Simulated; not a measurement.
# NbN: response to strain

NbN is deformed so: equal xy, yz and zx engineering shear strains of +3 %. What stress and forces result, by LAPW, PAW and all-electron datasets made for the crystal?

Program: an electronic-structure code. Level of theory: DFT PBE, scalar-relativistic. These are calculated values, not measurements.

### Step 1. The starting structure

The structure is cubic, space group Fm-3m (No. 225). The conventional cell has a = 4.389 Å, b = 4.389 Å, c = 4.389 Å, α = 90.00°, β = 90.00°, γ = 90.00°. Nb (site symmetry m-3m) is surrounded by 6 N at 2.19 Å. N (site symmetry m-3m) has 6 Nb at 2.19 Å as nearest neighbours.

Structure file:

```cif
data_structure
_symmetry_space_group_name_H-M 'Fm-3m'
_symmetry_Int_Tables_number 225
_cell_length_a 4.3890
_cell_length_b 4.3890
_cell_length_c 4.3890
_cell_angle_alpha 90.000
_cell_angle_beta 90.000
_cell_angle_gamma 90.000
_cell_volume 84.55
loop_
_atom_site_label
_atom_site_type_symbol
_atom_site_symmetry_multiplicity
_atom_site_Wyckoff_symbol
_atom_site_fract_x
_atom_site_fract_y
_atom_site_fract_z
_atom_site_occupancy
Nb1 Nb 4 b 0.50000 0.00000 0.00000 1
N1 N 4 a 0.00000 0.00000 0.00000 1
```

The file gives the conventional cell by its symmetry; the runs use the cell typed in the input.

Atoms are numbered in the order of the input: Nb1, N2.

### Step 2. The deformed structure

Space group Fm-3m before, R-3m after.

### Step 3. LAPW, all electrons

File input.yaml:

```yaml
crystal:
  lattice:
    - [0.065835, 2.2274175, 2.2274175]
    - [2.2274175, 0.065835, 2.2274175]
    - [2.2274175, 2.2274175, 0.065835]
  atoms:
    - { symbol: Nb, position: [0.5, 0.5, 0.5] }
    - { symbol: "N", position: [0.0, 0.0, 0.0] }
kpoints:
  mp_grid: { grid: [13, 13, 13] }
  band_path:
    path:
      - [0.0, 0.0, 0.0]
      - [0.5, 0.5, 0.5]
      - [0.2428775097, 0.5, 0.7571224903]
      - [-0.2428775097, 0.2428775097, 0.5]
      - [0.0, 0.0, 0.5]
      - [0.0, 0.0, 0.0]
      - [-0.3714387548, 0.0, 0.3714387548]
      - [0.0, 0.3714387548, 0.6285612452]
      - [0.0, 0.5, 0.5]
    npoints: 5
scf:
  occupations: { method: fermi_dirac, width: 0.08 }
hamiltonian:
  xc: pbe
  pseudopotentials: { kind: all_electron, lapw: { basis_error: 0.00025 } }
output:
  forces: true
  stress: true
  eigenvalues: true
```

The run is started by

```bash
> dft run input.yaml --threads 1 --pin off --max-ram 3072MiB --backend cpu --events-out ev --progress --plain --runs-dir out
```

The log of the run, shortened:

```text
LAPW: plane waves up to 9.784 Å⁻¹, error target 2.5e-4 eV per atom; small_component_spin mean_spin; N in spheres of 1.003 Å, 7 of its electrons in bands, Dirac shells []; Nb in spheres of 1.192 Å, 31 of its electrons in bands, Dirac shells []
[...]
Pseudopotentials: kind: all_electron
Pseudopotential: Nb, LAPW, valence charge 31, Koelling and Harmon's equation, gaussian nucleus
Pseudopotential: N, LAPW, valence charge 7, Koelling and Harmon's equation, gaussian nucleus
Functional definition: PBE
[...]
Crystal: 2 atoms, lattice volume = 21.123 Å³
Basis set: ecut = 364.7277248105307 eV, 333 PW (Γ), exchange–correlation at level 2
Bands: 23, of which v1, the nominal top of the filled ones, is band 19 counted from 1 (18 counted from 0)
Symmetry: 12 space group operations
Space group: R-3m (ITA 166), of the structure as read, at distance tolerance 2.8e-5 Å
k-points: 231 of 2197
[...]
SCF iter   1: F=—  HF=-105441.172343 eV  |F-HF|=—  |Δ(HF+E_count)|=         —  Δρ=1.66e-1  dr2=7.14e0  ethr=1.88e-2  ⟨swp⟩=2.0  Hψ=64150  notcnv=0
[...]
the basis was enlarged: its passes take 532.1 KiB over the memory plan, 1 of 1 planned eigensolver slots
[...]
SCF iter  10: F=-105437.768298 eV  HF=-105437.768298 eV  |F-HF|=3.85e-8  |Δ(HF+E_count)|=   2.19e-7  Δρ=1.21e-5  dr2=4.10e-8  ethr=1.74e-9  ⟨swp⟩=2.0  Hψ=17445  notcnv=0
[...]
NSCF: frozen V_eff on 41 k-points
SCF converged after 10 iterations
Free energy (F): -105437.768298 eV
[...]
E sigma→0 (E₀):  -105437.758790 eV
Entropy (-TS):   -0.019015 eV (-9.507 meV/atom)
Fermi energy:    22.534820 eV
[...]
--- Forces (eV/Å), atoms counted from 1 ---
  atom   1  Nb    -0.00000000     0.00000000     0.00000000
  atom   2  N      0.00000000    -0.00000000    -0.00000000
[...]
--- Stress (GPa, compression-positive) ---
        7.364254      -2.524839      -2.524839
       -2.524839       7.364254      -2.524839
       -2.524839      -2.524839       7.364254
  P = ⅓ Tr σ = 7.3643 GPa (73.643 kbar)
--- Band table (eV; the first three rows and the last of 231) ---
[...]
```

Run time: 52 s. Hardware: 1 thread of Intel Xeon Platinum 8488C (Sapphire Rapids), shared host; peak memory 0.93 GiB.

Read from it: pressure 7.36 GPa; no gap.

### Step 4. Frozen-core PAW

File input.yaml:

```yaml
crystal:
  lattice:
    - [0.065835, 2.2274175, 2.2274175]
    - [2.2274175, 0.065835, 2.2274175]
    - [2.2274175, 2.2274175, 0.065835]
  atoms:
    - { symbol: Nb, position: [0.5, 0.5, 0.5] }
    - { symbol: "N", position: [0.0, 0.0, 0.0] }
kpoints:
  mp_grid: { grid: [13, 13, 13] }
scf:
  occupations: { method: fermi_dirac, width: 0.08 }
hamiltonian:
  xc: pbe
  pseudopotentials: { kind: paw }
output:
  forces: true
  stress: true
  eigenvalues: true
  efg: { contact_densities: true }
```

The run is started by

```bash
> dft run input.yaml --threads 1 --pin off --max-ram 3072MiB --backend cpu --events-out ev --progress --plain --runs-dir out
```

The log of the run, shortened:

```text
Nb: output.efg is read without spin–orbit coupling, which moves field gradients at and beside such atoms by some per cent and up to a factor of two; PAW files take it under magnetization.noncollinear and magnetization.spin_orbit
[...]
Pseudopotentials: kind: paw
Pseudopotential: Nb, paw, valence charge 13, recommended cutoff 420 eV (normal)
Pseudopotential: N, paw, valence charge 5, recommended cutoff 420 eV (normal)
[... 1 set-up line as earlier in the session ...]
[...]
Crystal: 2 atoms, lattice volume = 21.123 Å³
Basis set: ecut = 420 eV, 423 PW (Γ), exchange–correlation on 48×48×48 points (8 copies of the dense FFT grid, shifted against one another)
Bands: 13, of which v1, the nominal top of the filled ones, is band 9 counted from 1 (8 counted from 0)
[... 2 set-up lines as earlier in the session ...]
k-points: 231 of 2197
[...]
  atom   1  Nb     0.00000000    -0.00000000     0.00000000
  atom   2  N     -0.00000000     0.00000000     0.00000000
[...]
--- Stress (GPa, compression-positive) ---
        7.403386      -2.504177      -2.504177
       -2.504177       7.403386      -2.504177
       -2.504177      -2.504177       7.403386
  P = ⅓ Tr σ = 7.4034 GPa (74.034 kbar)
--- PAW observables at the nuclei: V_zz in 10²¹ V/m², potentials from the cell's mean, atoms counted from 1 ---
  atom   1  Nb V_zz =    +0.120046   η = 0.0000   by run symmetry: allowed
            electrostatic potential = -6145.624824 V   contact ρ = 540902.751331 e/Å³
  atom   2  N  V_zz =    +0.229129   η = 0.0000   by run symmetry: allowed
            electrostatic potential = -526.326759 V   contact ρ = 1414.464536 e/Å³
--- Band table (eV; the first three rows and the last of 231) ---
  k-point 0: bands = ["-35.6983", "-11.4282", "-11.3209", "-11.3209", "3.0470", "17.1776", "17.4332", "17.4332", "18.2444", "18.8544", "18.8544", "20.5802", "20.5802", "23.9836", "30.0766", "42.9975", "43.5462"]
[...]
```

It took 5.5 s on 1 thread of Intel Xeon Platinum 8488C (Sapphire Rapids), shared host; peak memory 0.43 GiB.

This run gives: pressure 7.40 GPa; no gap; Vzz Nb1 0.12 (η = 0.00), N2 0.23 (η = 0.00) (10²¹ V/m²).

### Step 5. Datasets made for this crystal

Edit input.yaml of step 4 so:

```diff
@@ -14,3 +14,3 @@
   xc: pbe
-  pseudopotentials: { kind: paw }
+  pseudopotentials: { kind: all_electron, datasets: crystal }
 output:
```

The run is started by

```bash
> dft run input.yaml --threads 1 --pin off --max-ram 3072MiB --backend cpu --events-out ev --progress --plain --runs-dir out
```

The log of the run, shortened:

```text
[...]
band count auto-derived: 15 (N_el = 18.0; filled up to band 9; 13 by the electrons, moments and atoms)
Nb: output.efg is read without spin–orbit coupling, which moves field gradients at and beside such atoms by some per cent and up to a factor of two; PAW files take it under magnetization.noncollinear and magnetization.spin_orbit
[...]
[... 1 set-up line as earlier in the session ...]
Pseudopotential: Nb, paw, valence charge 13, recommended cutoff 360 eV (normal), Koelling and Harmon's equation, gaussian nucleus
Pseudopotential: N, paw, valence charge 5, recommended cutoff 360 eV (normal), Koelling and Harmon's equation, gaussian nucleus
[... 1 set-up line as earlier in the session ...]
[...]
Crystal: 2 atoms, lattice volume = 21.123 Å³
Basis set: ecut = 360 eV, 333 PW (Γ), exchange–correlation on 40×40×40 points (8 copies of the dense FFT grid, shifted against one another)
[...]
--- Forces (eV/Å), atoms counted from 1 ---
  atom   1  Nb     0.00000000     0.00000000     0.00000000
  atom   2  N      0.00000000     0.00000000     0.00000000
[...]
--- Stress (GPa, compression-positive) ---
        7.364523      -2.524795      -2.524795
       -2.524795       7.364523      -2.524795
       -2.524795      -2.524795       7.364523
  P = ⅓ Tr σ = 7.3645 GPa (73.645 kbar)
--- PAW observables at the nuclei: V_zz in 10²¹ V/m², potentials from the cell's mean, atoms counted from 1 ---
  atom   1  Nb V_zz =    +0.122014   η = 0.0000   by run symmetry: allowed
            electrostatic potential = -6145.689513 V   contact ρ = 540962.592661 e/Å³
  atom   2  N  V_zz =    +0.226231   η = 0.0000   by run symmetry: allowed
            electrostatic potential = -526.364183 V   contact ρ = 1414.726840 e/Å³
--- Band table (eV; the first three rows and the last of 231) ---
  k-point 0: bands = ["-33.8136", "-9.5412", "-9.4341", "-9.4341", "4.9363", "19.0633", "19.3194", "19.3194", "20.1286", "20.7390", "20.7390", "22.4624", "22.4624", "25.8826"]
[...]
```

It took 19 s on 1 thread of Intel Xeon Platinum 8488C (Sapphire Rapids), shared host; peak memory 0.65 GiB.

This run gives: pressure 7.36 GPa; no gap; Vzz Nb1 0.12 (η = 0.00), N2 0.23 (η = 0.00) (10²¹ V/m²).

### Step 6. Side by side

Stress (GPa, compression positive):

```tsv
method	xx	yy	zz	yz	xz	xy
LAPW	7.36	7.36	7.36	-2.52	-2.52	-2.52
PAW	7.40	7.40	7.40	-2.50	-2.50	-2.50
crystal datasets	7.36	7.36	7.36	-2.52	-2.52	-2.52
```

| method | pressure (GPa) | Vzz Nb1 (10²¹ V/m²) | Vzz N2 (10²¹ V/m²) | SCF cycles, all passes |
| --- | --- | --- | --- | --- |
| LAPW | 7.36 | – | – | 10 |
| PAW | 7.40 | 0.12 | 0.23 | 6 |
| crystal datasets | 7.36 | 0.12 | 0.23 | 8 |

### Step 7. What came out

```
                                 quantity                                           value
                                 pressure  LAPW 7.36, PAW 7.40, crystal datasets 7.36 GPa
largest shear or deviatoric stress (LAPW)                                        2.52 GPa
```

What this shows: The largest part of the stress beyond the pressure is 2.52 GPa in size; the atoms are carried along and not relaxed. No run of the undeformed cell stands beside it, so the pressure holds what the given cell had before the change. PAW: stress within 0.04 GPa of LAPW. Crystal datasets: stress within 0.01 GPa of LAPW.
